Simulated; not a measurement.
Crystal: MoRu.

```
CELL_PARAMETERS angstrom
2.77741 0.00000 0.00000
-1.38871 2.40531 0.00000
0.00000 0.00000 4.46371
ATOMIC_POSITIONS crystal
Ru 0.33333 0.66667 0.50000
Mo 0.66667 0.33333 0.00000
```

The cell comes from a database or a generator and needn't be the stable form of this composition.

```yaml
Program: an electronic-structure code
Task: relaxation of cell and atoms
Functional: r2SCAN
Potentials_or_basis: built-in PAW
Cutoff: "500 eV (not typed: the program's choice for these potentials)"
k_mesh: 11 × 11 × 6
Occupations: fermi-dirac, width 0.05 eV
Spin: no spin polarisation
```

At the start: volume 14.91 Å³/atom.

Where does the relaxation end?

It ends after 4 steps and the volume is 14.54 Å³/atom (-2.5 %); space group P-6m2 (No. 187, to 0.05 Å).

The path:
```tsv
step	energy change (eV)	largest force (eV/Å)	volume (Å³)
1	0.0000	0.0000	29.82
2	-0.0178	0.0000	29.13
3	-0.0179	0.0000	29.07
4	-0.0175	0.0000	29.07
```

Final structure:
```cif
data_structure
_symmetry_space_group_name_H-M 'P 1'
_symmetry_Int_Tables_number 1
_cell_length_a 2.7590
_cell_length_b 2.7590
_cell_length_c 4.4102
_cell_angle_alpha 90.000
_cell_angle_beta 90.000
_cell_angle_gamma 120.000
_cell_volume 29.07
loop_
_atom_site_label
_atom_site_type_symbol
_atom_site_fract_x
_atom_site_fract_y
_atom_site_fract_z
_atom_site_occupancy
Ru1 Ru 0.33333 0.66667 0.50000 1
Mo1 Mo 0.66667 0.33333 0.00000 1
```

Caveat: the plane-wave basis is chosen anew once the cell has moved, so the energies of steps on either side of that aren't comparable; the PAW data sets come from PBE, with cores solved anew for the run's functional, which leaves a small shift of forces and pressure.

Cost: the r2SCAN cell relaxation behind this (2 atoms in its input) took 29 s (wall time) on 2 threads of Arm Neoverse V1, with a peak memory of 0.45 GiB. Command: `dft run input.yaml --threads 2 --pin off --max-ram 5632MiB --backend cpu --events-out ev --progress --plain --runs-dir out`. The host was shared with other jobs. The program was a development build.
